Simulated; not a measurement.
# W3N4: a N vacancy

What does a N vacancy do to the electrons of W3N4 (Pm-3m host)? The defect is relaxed in a supercell and its densities are compared with the perfect crystal's.

Computed with an electronic-structure code (DFT PBE, scalar-relativistic, plane waves, PAW, unless a step's input says otherwise).

## Step 1: The structure to begin with

The structure is cubic, space group Pm-3m (No. 221). Conventional cell: a = 4.122 Å, b = 4.122 Å, c = 4.122 Å, α = 90.00°, β = 90.00°, γ = 90.00°. W (site symmetry 4/mmm) has 6 N at 2.06 Å in its first shell of neighbours. N (site symmetry m-3m) is surrounded by 6 W at 2.06 Å. N (site symmetry 4/mmm) is surrounded by 4 W at 2.06 Å.

Coordinates:

```xyz
56
Lattice="8.2440 0.0000 0.0000 0.0000 8.2440 0.0000 0.0000 0.0000 8.2440" Properties=species:S:1:pos:R:3 pbc="T T T"
W     2.0610    2.0610    0.0000
W     2.0610    2.0610    4.1220
W     2.0610    6.1830    0.0000
W     2.0610    6.1830    4.1220
W     6.1830    2.0610    0.0000
W     6.1830    2.0610    4.1220
W     6.1830    6.1830    0.0000
W     6.1830    6.1830    4.1220
W     0.0000    2.0610    2.0610
W     0.0000    2.0610    6.1830
W     0.0000    6.1830    2.0610
W     0.0000    6.1830    6.1830
W     4.1220    2.0610    2.0610
W     4.1220    2.0610    6.1830
W     4.1220    6.1830    2.0610
W     4.1220    6.1830    6.1830
W     2.0610    0.0000    2.0610
W     2.0610    0.0000    6.1830
W     2.0610    4.1220    2.0610
W     2.0610    4.1220    6.1830
W     6.1830    0.0000    2.0610
W     6.1830    0.0000    6.1830
W     6.1830    4.1220    2.0610
W     6.1830    4.1220    6.1830
N     2.0610    2.0610    2.0610
N     2.0610    2.0610    6.1830
N     2.0610    6.1830    2.0610
N     2.0610    6.1830    6.1830
N     6.1830    2.0610    2.0610
N     6.1830    2.0610    6.1830
N     6.1830    6.1830    2.0610
N     6.1830    6.1830    6.1830
N     2.0610    0.0000    0.0000
N     2.0610    0.0000    4.1220
N     2.0610    4.1220    0.0000
N     2.0610    4.1220    4.1220
N     6.1830    0.0000    0.0000
N     6.1830    0.0000    4.1220
N     6.1830    4.1220    0.0000
N     6.1830    4.1220    4.1220
N     0.0000    2.0610    0.0000
N     0.0000    2.0610    4.1220
N     0.0000    6.1830    0.0000
N     0.0000    6.1830    4.1220
N     4.1220    2.0610    0.0000
N     4.1220    2.0610    4.1220
N     4.1220    6.1830    0.0000
N     4.1220    6.1830    4.1220
N     0.0000    0.0000    2.0610
N     0.0000    0.0000    6.1830
N     0.0000    4.1220    2.0610
N     0.0000    4.1220    6.1830
N     4.1220    0.0000    2.0610
N     4.1220    0.0000    6.1830
N     4.1220    4.1220    2.0610
N     4.1220    4.1220    6.1830
```

The runs take a perfect supercell of 56 atoms; the defect goes to fractional position (0.250, 0.250, 0.250).

## Step 2: The perfect supercell

The input, input.yaml:

```yaml
crystal:
  lattice:
    - [8.244, 0.0, 0.0]
    - [0.0, 8.244, 0.0]
    - [0.0, 0.0, 8.244]
  atoms:
    - { symbol: W, position: [0.25, 0.25, 0.0] }
    - { symbol: W, position: [0.25, 0.25, 0.5] }
    - { symbol: W, position: [0.25, 0.75, 0.0] }
    - { symbol: W, position: [0.25, 0.75, 0.5] }
    - { symbol: W, position: [0.75, 0.25, 0.0] }
    - { symbol: W, position: [0.75, 0.25, 0.5] }
    - { symbol: W, position: [0.75, 0.75, 0.0] }
    - { symbol: W, position: [0.75, 0.75, 0.5] }
    - { symbol: W, position: [0.0, 0.25, 0.25] }
    - { symbol: W, position: [0.0, 0.25, 0.75] }
    - { symbol: W, position: [0.0, 0.75, 0.25] }
    - { symbol: W, position: [0.0, 0.75, 0.75] }
    - { symbol: W, position: [0.5, 0.25, 0.25] }
    - { symbol: W, position: [0.5, 0.25, 0.75] }
    - { symbol: W, position: [0.5, 0.75, 0.25] }
    - { symbol: W, position: [0.5, 0.75, 0.75] }
    - { symbol: W, position: [0.25, 0.0, 0.25] }
    - { symbol: W, position: [0.25, 0.0, 0.75] }
    - { symbol: W, position: [0.25, 0.5, 0.25] }
    - { symbol: W, position: [0.25, 0.5, 0.75] }
    - { symbol: W, position: [0.75, 0.0, 0.25] }
    - { symbol: W, position: [0.75, 0.0, 0.75] }
    - { symbol: W, position: [0.75, 0.5, 0.25] }
    - { symbol: W, position: [0.75, 0.5, 0.75] }
    - { symbol: "N", position: [0.25, 0.25, 0.25] }
    - { symbol: "N", position: [0.25, 0.25, 0.75] }
    - { symbol: "N", position: [0.25, 0.75, 0.25] }
    - { symbol: "N", position: [0.25, 0.75, 0.75] }
    - { symbol: "N", position: [0.75, 0.25, 0.25] }
    - { symbol: "N", position: [0.75, 0.25, 0.75] }
    - { symbol: "N", position: [0.75, 0.75, 0.25] }
    - { symbol: "N", position: [0.75, 0.75, 0.75] }
    - { symbol: "N", position: [0.25, 0.0, 0.0] }
    - { symbol: "N", position: [0.25, 0.0, 0.5] }
    - { symbol: "N", position: [0.25, 0.5, 0.0] }
    - { symbol: "N", position: [0.25, 0.5, 0.5] }
    - { symbol: "N", position: [0.75, 0.0, 0.0] }
    - { symbol: "N", position: [0.75, 0.0, 0.5] }
    - { symbol: "N", position: [0.75, 0.5, 0.0] }
    - { symbol: "N", position: [0.75, 0.5, 0.5] }
    - { symbol: "N", position: [0.0, 0.25, 0.0] }
    - { symbol: "N", position: [0.0, 0.25, 0.5] }
    - { symbol: "N", position: [0.0, 0.75, 0.0] }
    - { symbol: "N", position: [0.0, 0.75, 0.5] }
    - { symbol: "N", position: [0.5, 0.25, 0.0] }
    - { symbol: "N", position: [0.5, 0.25, 0.5] }
    - { symbol: "N", position: [0.5, 0.75, 0.0] }
    - { symbol: "N", position: [0.5, 0.75, 0.5] }
    - { symbol: "N", position: [0.0, 0.0, 0.25] }
    - { symbol: "N", position: [0.0, 0.0, 0.75] }
    - { symbol: "N", position: [0.0, 0.5, 0.25] }
    - { symbol: "N", position: [0.0, 0.5, 0.75] }
    - { symbol: "N", position: [0.5, 0.0, 0.25] }
    - { symbol: "N", position: [0.5, 0.0, 0.75] }
    - { symbol: "N", position: [0.5, 0.5, 0.25] }
    - { symbol: "N", position: [0.5, 0.5, 0.75] }
basis:
  ecutwfc: 420
  fft_grid_basis: typed
kpoints:
  mp_grid: { grid: [2, 2, 2] }
hamiltonian:
  xc: pbe
  pseudopotentials: { kind: paw }
scf:
  occupations: { method: gaussian, width: 0.05 }
output:
  forces: true
  stress: false
  eigenvalues: true
  bader: false
  write_density: true
  volumetric_format: npy
```

On the command line:

```bash
> dft run input.yaml --threads 8 --pin off --max-ram 16384MiB --backend cpu --events-out ev --progress --plain --runs-dir out
```

What it wrote (excerpt; [...] marks lines left out):

```text
Warning: RAYON_NUM_THREADS=8 ignored (pool sized by the plan → 8); use --threads N
[...]
Pseudopotentials: kind: paw
Pseudopotential: W, paw, valence charge 14, recommended cutoff 420 eV (normal), W.paw
Pseudopotential: N, paw, valence charge 5, recommended cutoff 420 eV (normal), N.paw
Functional definition: PBE
[...]
Crystal: 56 atoms, lattice volume = 560.291 Å³
Basis set: ecut = 420 eV, 11019 PW (Γ), exchange–correlation on 120×120×120 points (8 copies of the dense FFT grid, shifted against one another)
Bands: 304, of which v1, the nominal top of the filled ones, is band 248 counted from 1 (247 counted from 0)
Symmetry: 384 space group operations
Space group: Pm-3m (ITA 221), of the structure as read, at distance tolerance 8.2e-5 Å
[...]
SCF converged after 9 iterations
Free energy (F): -261520.125938 eV
[...]
E sigma→0 (E₀):  -261520.102147 eV
Entropy (-TS):   -0.047582 eV (-0.850 meV/atom)
Fermi energy:    20.717102 eV
[...]
--- Forces (eV/Å), atoms counted from 1 ---
  atom   1  W     -0.00000000     0.00000000    -0.00000000
  atom   2  W      0.00000000    -0.00000000    -0.00000000
  atom   3  W      0.00000000     0.00000000    -0.00000000
  atom   4  W      0.00000000    -0.00000000    -0.00000000
  atom   5  W     -0.00000000    -0.00000000     0.00000000
  atom   6  W     -0.00000000    -0.00000000     0.00000000
  atom   7  W     -0.00000000    -0.00000000     0.00000000
  atom   8  W     -0.00000000    -0.00000000     0.00000000
[...]
--- Band table (eV) ---
[...]
```

Run time: 7.8 s. Hardware: 8 threads of Arm Neoverse V2, shared host; peak memory 3.2 GiB.

## Step 3: Relaxing the defect cell

Atoms within 3.2 Å of the site are nudged at random by about 0.03 Å, and the nearest get small starting moments, so that symmetry and spin can break.

The input, input.yaml:

```yaml
crystal:
  lattice:
    - [8.244, 0.0, 0.0]
    - [0.0, 8.244, 0.0]
    - [0.0, 0.0, 8.244]
  atoms:
    - { symbol: W, position: [0.252862239, 0.2475274091, -0.0027308874], spin: 0.5 }
    - { symbol: W, position: [0.2480538365, 0.24857237, 0.4893389859], spin: 0.5 }
    - { symbol: W, position: [0.25, 0.75, 0.0] }
    - { symbol: W, position: [0.25, 0.75, 0.5] }
    - { symbol: W, position: [0.75, 0.25, 0.0] }
    - { symbol: W, position: [0.75, 0.25, 0.5] }
    - { symbol: W, position: [0.75, 0.75, 0.0] }
    - { symbol: W, position: [0.75, 0.75, 0.5] }
    - { symbol: W, position: [0.0051180145, 0.2541517127, 0.2526166067], spin: 0.5 }
    - { symbol: W, position: [0.0, 0.25, 0.75] }
    - { symbol: W, position: [0.0, 0.75, 0.25] }
    - { symbol: W, position: [0.0, 0.75, 0.75] }
    - { symbol: W, position: [0.4986055902, 0.2511521256, 0.2533385236], spin: 0.5 }
    - { symbol: W, position: [0.5, 0.25, 0.75] }
    - { symbol: W, position: [0.5, 0.75, 0.25] }
    - { symbol: W, position: [0.5, 0.75, 0.75] }
    - { symbol: W, position: [0.2468938817, 0.0003593563, 0.2452883752], spin: 0.5 }
    - { symbol: W, position: [0.25, 0.0, 0.75] }
    - { symbol: W, position: [0.2493149769, 0.4954440598, 0.251096865], spin: 0.5 }
    - { symbol: W, position: [0.25, 0.5, 0.75] }
    - { symbol: W, position: [0.75, 0.0, 0.25] }
    - { symbol: W, position: [0.75, 0.0, 0.75] }
    - { symbol: W, position: [0.75, 0.5, 0.25] }
    - { symbol: W, position: [0.75, 0.5, 0.75] }
    - { symbol: "N", position: [0.25, 0.25, 0.75] }
    - { symbol: "N", position: [0.25, 0.75, 0.25] }
    - { symbol: "N", position: [0.25, 0.75, 0.75] }
    - { symbol: "N", position: [0.75, 0.25, 0.25] }
    - { symbol: "N", position: [0.75, 0.25, 0.75] }
    - { symbol: "N", position: [0.75, 0.75, 0.25] }
    - { symbol: "N", position: [0.75, 0.75, 0.75] }
    - { symbol: "N", position: [0.2532614633, 0.0038734784, -0.002011606] }
    - { symbol: "N", position: [0.2473539563, -0.003153964, 0.4946310686] }
    - { symbol: "N", position: [0.2516993392, 0.4985924822, 0.0021972925] }
    - { symbol: "N", position: [0.2469571787, 0.4998684546, 0.4980907039] }
    - { symbol: "N", position: [0.75, 0.0, 0.0] }
    - { symbol: "N", position: [0.75, 0.0, 0.5] }
    - { symbol: "N", position: [0.75, 0.5, 0.0] }
    - { symbol: "N", position: [0.75, 0.5, 0.5] }
    - { symbol: "N", position: [0.0026505922, 0.2449298018, 0.0032385981] }
    - { symbol: "N", position: [0.0046500535, 0.2525787459, 0.4926686783] }
    - { symbol: "N", position: [0.0, 0.75, 0.0] }
    - { symbol: "N", position: [0.0, 0.75, 0.5] }
    - { symbol: "N", position: [0.5028400896, 0.2501081471, 0.0012903321] }
    - { symbol: "N", position: [0.5090892129, 0.2512703931, 0.4960414094] }
    - { symbol: "N", position: [0.5, 0.75, 0.0] }
    - { symbol: "N", position: [0.5, 0.75, 0.5] }
    - { symbol: "N", position: [-0.0037008697, 0.0056237175, 0.2546018287] }
    - { symbol: "N", position: [0.0, 0.0, 0.75] }
    - { symbol: "N", position: [-0.0047667573, 0.496983602, 0.2492281259] }
    - { symbol: "N", position: [0.0, 0.5, 0.75] }
    - { symbol: "N", position: [0.5075219857, 7.50899e-05, 0.2485069086] }
    - { symbol: "N", position: [0.5, 0.0, 0.75] }
    - { symbol: "N", position: [0.5010574756, 0.4981869428, 0.2462444276] }
    - { symbol: "N", position: [0.5, 0.5, 0.75] }
magnetization:
  spin_polarized: true
basis:
  ecutwfc: 420
  fft_grid_basis: typed
kpoints:
  mp_grid: { grid: [2, 2, 2] }
hamiltonian:
  xc: pbe
  pseudopotentials: { kind: paw }
scf:
  occupations: { method: gaussian, width: 0.05 }
output:
  forces: true
  stress: false
  eigenvalues: false
  bader: false
  write_density: false
  volumetric_format: npy
  populations: true
relax:
  adjacent_minimum: "off"
  max_steps: 30
  f_tol: 0.05
```

On the command line:

```bash
> dft run input.yaml --threads 8 --pin off --max-ram 16384MiB --backend cpu --events-out ev --progress --plain --runs-dir out
```

What it wrote:

```text
settings of this run that can trade accuracy for cost: output.eigenvalues: false. Do not mix this run's numbers with those of runs without the same settings; the input reference describes each key
Warning: RAYON_NUM_THREADS=8 ignored (pool sized by the plan → 8); use --threads N
Engine: dft, aarch64-unknown-linux-gnu
[... 4 set-up lines as earlier in the session ...]
  parameter kappa = 0.804
  parameter beta = 0.06672455060314922
  exchange = pbe_x(kappa = kappa, mu = beta*pi^2/3)
  correlation = pbe_c(beta = beta)
Crystal: 55 atoms, lattice volume = 560.291 Å³
Basis set: ecut = 420 eV, 11019 PW (Γ), exchange–correlation on 120×120×120 points (8 copies of the dense FFT grid, shifted against one another)
Bands: 302, of which v1, the nominal top of the filled ones, is band 246 counted from 1 (245 counted from 0)
Symmetry: 1 space group operations
Space group: P1 (ITA 1), of the structure as read, at distance tolerance 8.2e-5 Å
Magnetic group: BNS 1.1 (UNI 1), of the structure as read, at distance tolerance 8.2e-5 Å
k-points: 8
Non-local potential: W, projectors of the file, l = 0: 3, l = 1: 2, l = 2: 2, l = 3: 1
Non-local potential: N, projectors of the file, l = 0: 2, l = 1: 2, l = 2: 1
PAW form: soft (Blöchl's): semilocal exchange-correlation on the pseudo side does not see the compensation charge
PAW one-centre angular grid: W, 590 points (default); XC on 64 Gauss nodes
PAW one-centre angular grid: N, 110 points (default); XC on 64 Gauss nodes
Initial density: superposition of atomic densities (chi_scale 0.1, normalization cell, long waves kept (reshape's long-wave potential 0.04 eV rms))
Starting moments: Σ|m| = 3 μB on 6 of 55 sites
Initial wavefunctions: pseudopotential atomic-orbital guess
Functional: x = pbe(κ = 0.804, μ = 0.2195149727645171), c = pbe(β = 0.06672455060314922)
SCF iter   1: F=—  HF=-261183.498680 eV  |F-HF|=—  |Δ(HF+E_count)|=         —  Δρ=8.24e-2 (↑8.24e-2 ↓8.20e-2)  dr2=1.86e2  dr2_m=8.14e-2  M=2.540 μB ∫|m|=2.554 μB  β_m=0.30  ethr=3.10e-3  ⟨swp⟩=7.0  Hψ=18251  notcnv=0  defer=149
Mixer restart at iter 1: flushing history
preconditioner: auto → Kerker (q_TF=auto, 2.669 Å⁻¹)  [metal: Δε(μ)=0.003 eV  Ē_g=10.760 eV  σ=0.050 eV  W_gap=0.03  n_scr=178 (ndim 8)  ℏωp=27.1 eV  f_vac=0.000  D(μ)=52.62/eV (n_scr^D=690)]
spin=Collinear: Kerker preconditioning applied to the charge; magnetization (m = ρ↑ − ρ↓) channel mixes plain (no charge-response kernel on spin).
SCF iter   2: F=—  HF=-261148.886029 eV  |F-HF|=—  |Δ(HF+E_count)|=    3.46e1  Δρ=3.98e-2 (↑3.98e-2 ↓3.88e-2)  dr2=4.08e1  dr2_m=9.60e-2  M=0.434 μB ∫|m|=1.331 μB  β_m=0.42  ethr=3.10e-3  ⟨swp⟩=3.0  Hψ=8552  notcnv=0  defer=576
SCF iter   3: F=—  HF=-261139.140937 eV  |F-HF|=—  |Δ(HF+E_count)|=    9.75e0  Δρ=1.50e-2 (↑1.50e-2 ↓1.40e-2)  dr2=2.48e0  dr2_m=2.79e-2  M=0.220 μB ∫|m|=0.839 μB  β_m=0.70  ethr=3.10e-3  ⟨swp⟩=3.0  Hψ=8420  notcnv=0  defer=620
SCF iter   4: F=—  HF=-261139.500376 eV  |F-HF|=—  |Δ(HF+E_count)|=   3.59e-1  Δρ=5.52e-3 (↑5.44e-3 ↓5.52e-3)  dr2=1.45e0  dr2_m=7.33e-3  M=0.401 μB ∫|m|=0.577 μB  β_m=0.65  ethr=5.04e-4  ⟨swp⟩=2.7  Hψ=7425  notcnv=0  defer=621
SCF iter   5: F=—  HF=-261139.669230 eV  |F-HF|=—  |Δ(HF+E_count)|=   1.69e-1  Δρ=3.09e-3 (↑2.50e-3 ↓3.09e-3)  dr2=5.13e-1  dr2_m=2.76e-3  M=0.418 μB ∫|m|=0.520 μB  β_m=0.82  ethr=2.95e-4  ⟨swp⟩=2.1  Hψ=5140  notcnv=0  defer=621
SCF iter   6: F=—  HF=-261139.905356 eV  |F-HF|=—  |Δ(HF+E_count)|=   2.36e-1  Δρ=2.23e-3 (↑1.83e-3 ↓2.23e-3)  dr2=6.08e-1  dr2_m=7.47e-4  M=0.277 μB ∫|m|=0.337 μB  β_m=0.91  ethr=1.04e-4  ⟨swp⟩=2.1  Hψ=6626  notcnv=0  defer=621
SCF iter   7: F=—  HF=-261139.871044 eV  |F-HF|=—  |Δ(HF+E_count)|=         —  Δρ=1.92e-3 (↑1.90e-3 ↓1.92e-3)  dr2=3.29e-1  dr2_m=1.55e-4  M=0.074 μB ∫|m|=0.091 μB  β_m=0.91  ethr=1.04e-4  ⟨swp⟩=3.1  Hψ=7256  notcnv=0  defer=616
Mixer restart at iter 7: flushing history
[... 134 lines left out ...]
    - { symbol: N, position: [0.7308271578882181, 0.2286694226001284, 0.7316635820836775] }
    - { symbol: N, position: [0.732378334896287, 0.7271288688375405, 0.26760108018748807] }
    - { symbol: N, position: [0.7318741584919893, 0.7291330761336966, 0.7665823183225179] }
    - { symbol: N, position: [0.25289216396307107, -0.0006390172758818539, -0.0036664476296464723] }
    - { symbol: N, position: [0.2517877314329234, -0.004883340309959572, 0.4954235063907636] }
    - { symbol: N, position: [0.2522857467952312, 0.4972408527101547, -0.0025202919444878495] }
    - { symbol: N, position: [0.2532453333734788, 0.4949509923836425, 0.4975052814045129] }
    - { symbol: N, position: [0.7543500787223505, 0.007407156243213909, -0.008664227754729855] }
    - { symbol: N, position: [0.7546452103162481, 0.0076333977060116485, 0.4899381753773288] }
    - { symbol: N, position: [0.7554946968768238, 0.5062743777454322, 0.010853718562939653] }
    - { symbol: N, position: [0.7546447538517521, 0.5081051326177435, 0.5100047928272078] }
    - { symbol: N, position: [0.0048836964007538675, 0.25519038410945155, 0.004588050045878018] }
    - { symbol: N, position: [0.0037814751351389207, 0.25278453708068577, 0.5038777295226806] }
    - { symbol: N, position: [0.009050138698627015, 0.7548197512909682, -0.0055441260949645995] }
    - { symbol: N, position: [0.007509373124794012, 0.7547599617475017, 0.4933001263222138] }
    - { symbol: N, position: [0.5037725167341036, 0.24776074051114935, -2.5566656004877903e-6] }
    - { symbol: N, position: [0.503581445456144, 0.248436721121379, 0.49972964866607983] }
    - { symbol: N, position: [0.509018562393082, 0.7489977021861349, -0.009703191304595163] }
    - { symbol: N, position: [0.5062023983376956, 0.7472730249398686, 0.49064002726775324] }
    - { symbol: N, position: [0.004180187269409792, 0.006029710699341024, 0.2445786892800695] }
    - { symbol: N, position: [0.008328300220663495, 0.01031308665570085, 0.7443147020285683] }
    - { symbol: N, position: [0.004202883532492694, 0.5057321835856853, 0.25248612980667995] }
    - { symbol: N, position: [0.006725644517875984, 0.509547866681489, 0.7543472638443594] }
    - { symbol: N, position: [0.5039617692802195, 0.0015786506120985184, 0.24600371372031046] }
    - { symbol: N, position: [0.5088676526858956, -0.009905028674342542, 0.7454167701304555] }
    - { symbol: N, position: [0.5032566395108365, 0.5002783516893999, 0.2503946233937967] }
    - { symbol: N, position: [0.5064618319441803, 0.4901489669233205, 0.7481979816511378] }
--- Löwdin populations: 55 sites ---
  site symbol       q [e]    m [muB]
     0      W     13.0977    -0.0000
     1      W     13.1090     0.0000
     2      W     12.9712     0.0000
     3      W     12.9890    -0.0000
     4      W     12.9993     0.0000
     5      W     12.9701     0.0000
     6      W     13.0082     0.0000
     7      W     13.0107     0.0000
     8      W     13.1073     0.0000
     9      W     12.9838    -0.0000
    10      W     12.9924    -0.0000
    11      W     12.9962    -0.0000
    12      W     13.0929     0.0000
    13      W     12.9562    -0.0000
    14      W     12.9660    -0.0000
    15      W     12.9966    -0.0000
    16      W     13.0982     0.0000
    17      W     12.9747     0.0000
    18      W     13.0917    -0.0000
    19      W     12.9981     0.0000
    20      W     12.9890     0.0000
    21      W     13.0056     0.0000
    22      W     12.9592    -0.0000
    23      W     12.9984     0.0000
    24      N      5.7118     0.0000
    25      N      5.7091    -0.0000
    26      N      5.6613     0.0000
    27      N      5.7086    -0.0000
    28      N      5.6670    -0.0000
    29      N      5.6589    -0.0000
    30      N      5.6628     0.0000
    31      N      5.7055     0.0000
    32      N      5.6921     0.0000
    33      N      5.6880     0.0000
    34      N      5.6714    -0.0000
    35      N      5.7053    -0.0000
    36      N      5.7074    -0.0000
    37      N      5.7046     0.0000
    38      N      5.6898     0.0000
    39      N      5.6737     0.0000
    40      N      5.6935    -0.0000
    41      N      5.6968     0.0000
    42      N      5.7012     0.0000
    43      N      5.6984    -0.0000
    44      N      5.7044    -0.0000
    45      N      5.6841     0.0000
    46      N      5.7015     0.0000
    47      N      5.6732    -0.0000
    48      N      5.7029    -0.0000
    49      N      5.6923     0.0000
    50      N      5.7094    -0.0000
    51      N      5.6869     0.0000
    52      N      5.6937    -0.0000
    53      N      5.7119     0.0000
    54      N      5.7068     0.0000
  spilling = 0.004409 (of n_electrons = 491.000000)
settings of this run that can trade accuracy for cost: output.eigenvalues: false. Do not mix this run's numbers with those of runs without the same settings; the input reference describes each key
```

Wall time 12 min (8 threads of Arm Neoverse V2, shared host); peak memory 6.4 GiB.

```tsv
step	energy from step 1 (eV)	largest force component (eV/Å)
1	0.000	4.137
2	-1.835	0.902
3	-2.147	1.320
4	-1.724	7.797
5	-3.179	2.030
6	-4.295	2.640
7	-4.984	3.050
8	-5.699	1.566
9	-6.457	0.616
10	-6.573	0.573
11	-6.318	2.055
12	-6.657	0.181
13	-6.671	0.078
14	-6.662	0.181
15	-6.675	0.037
```

[end of part 1 of 3]
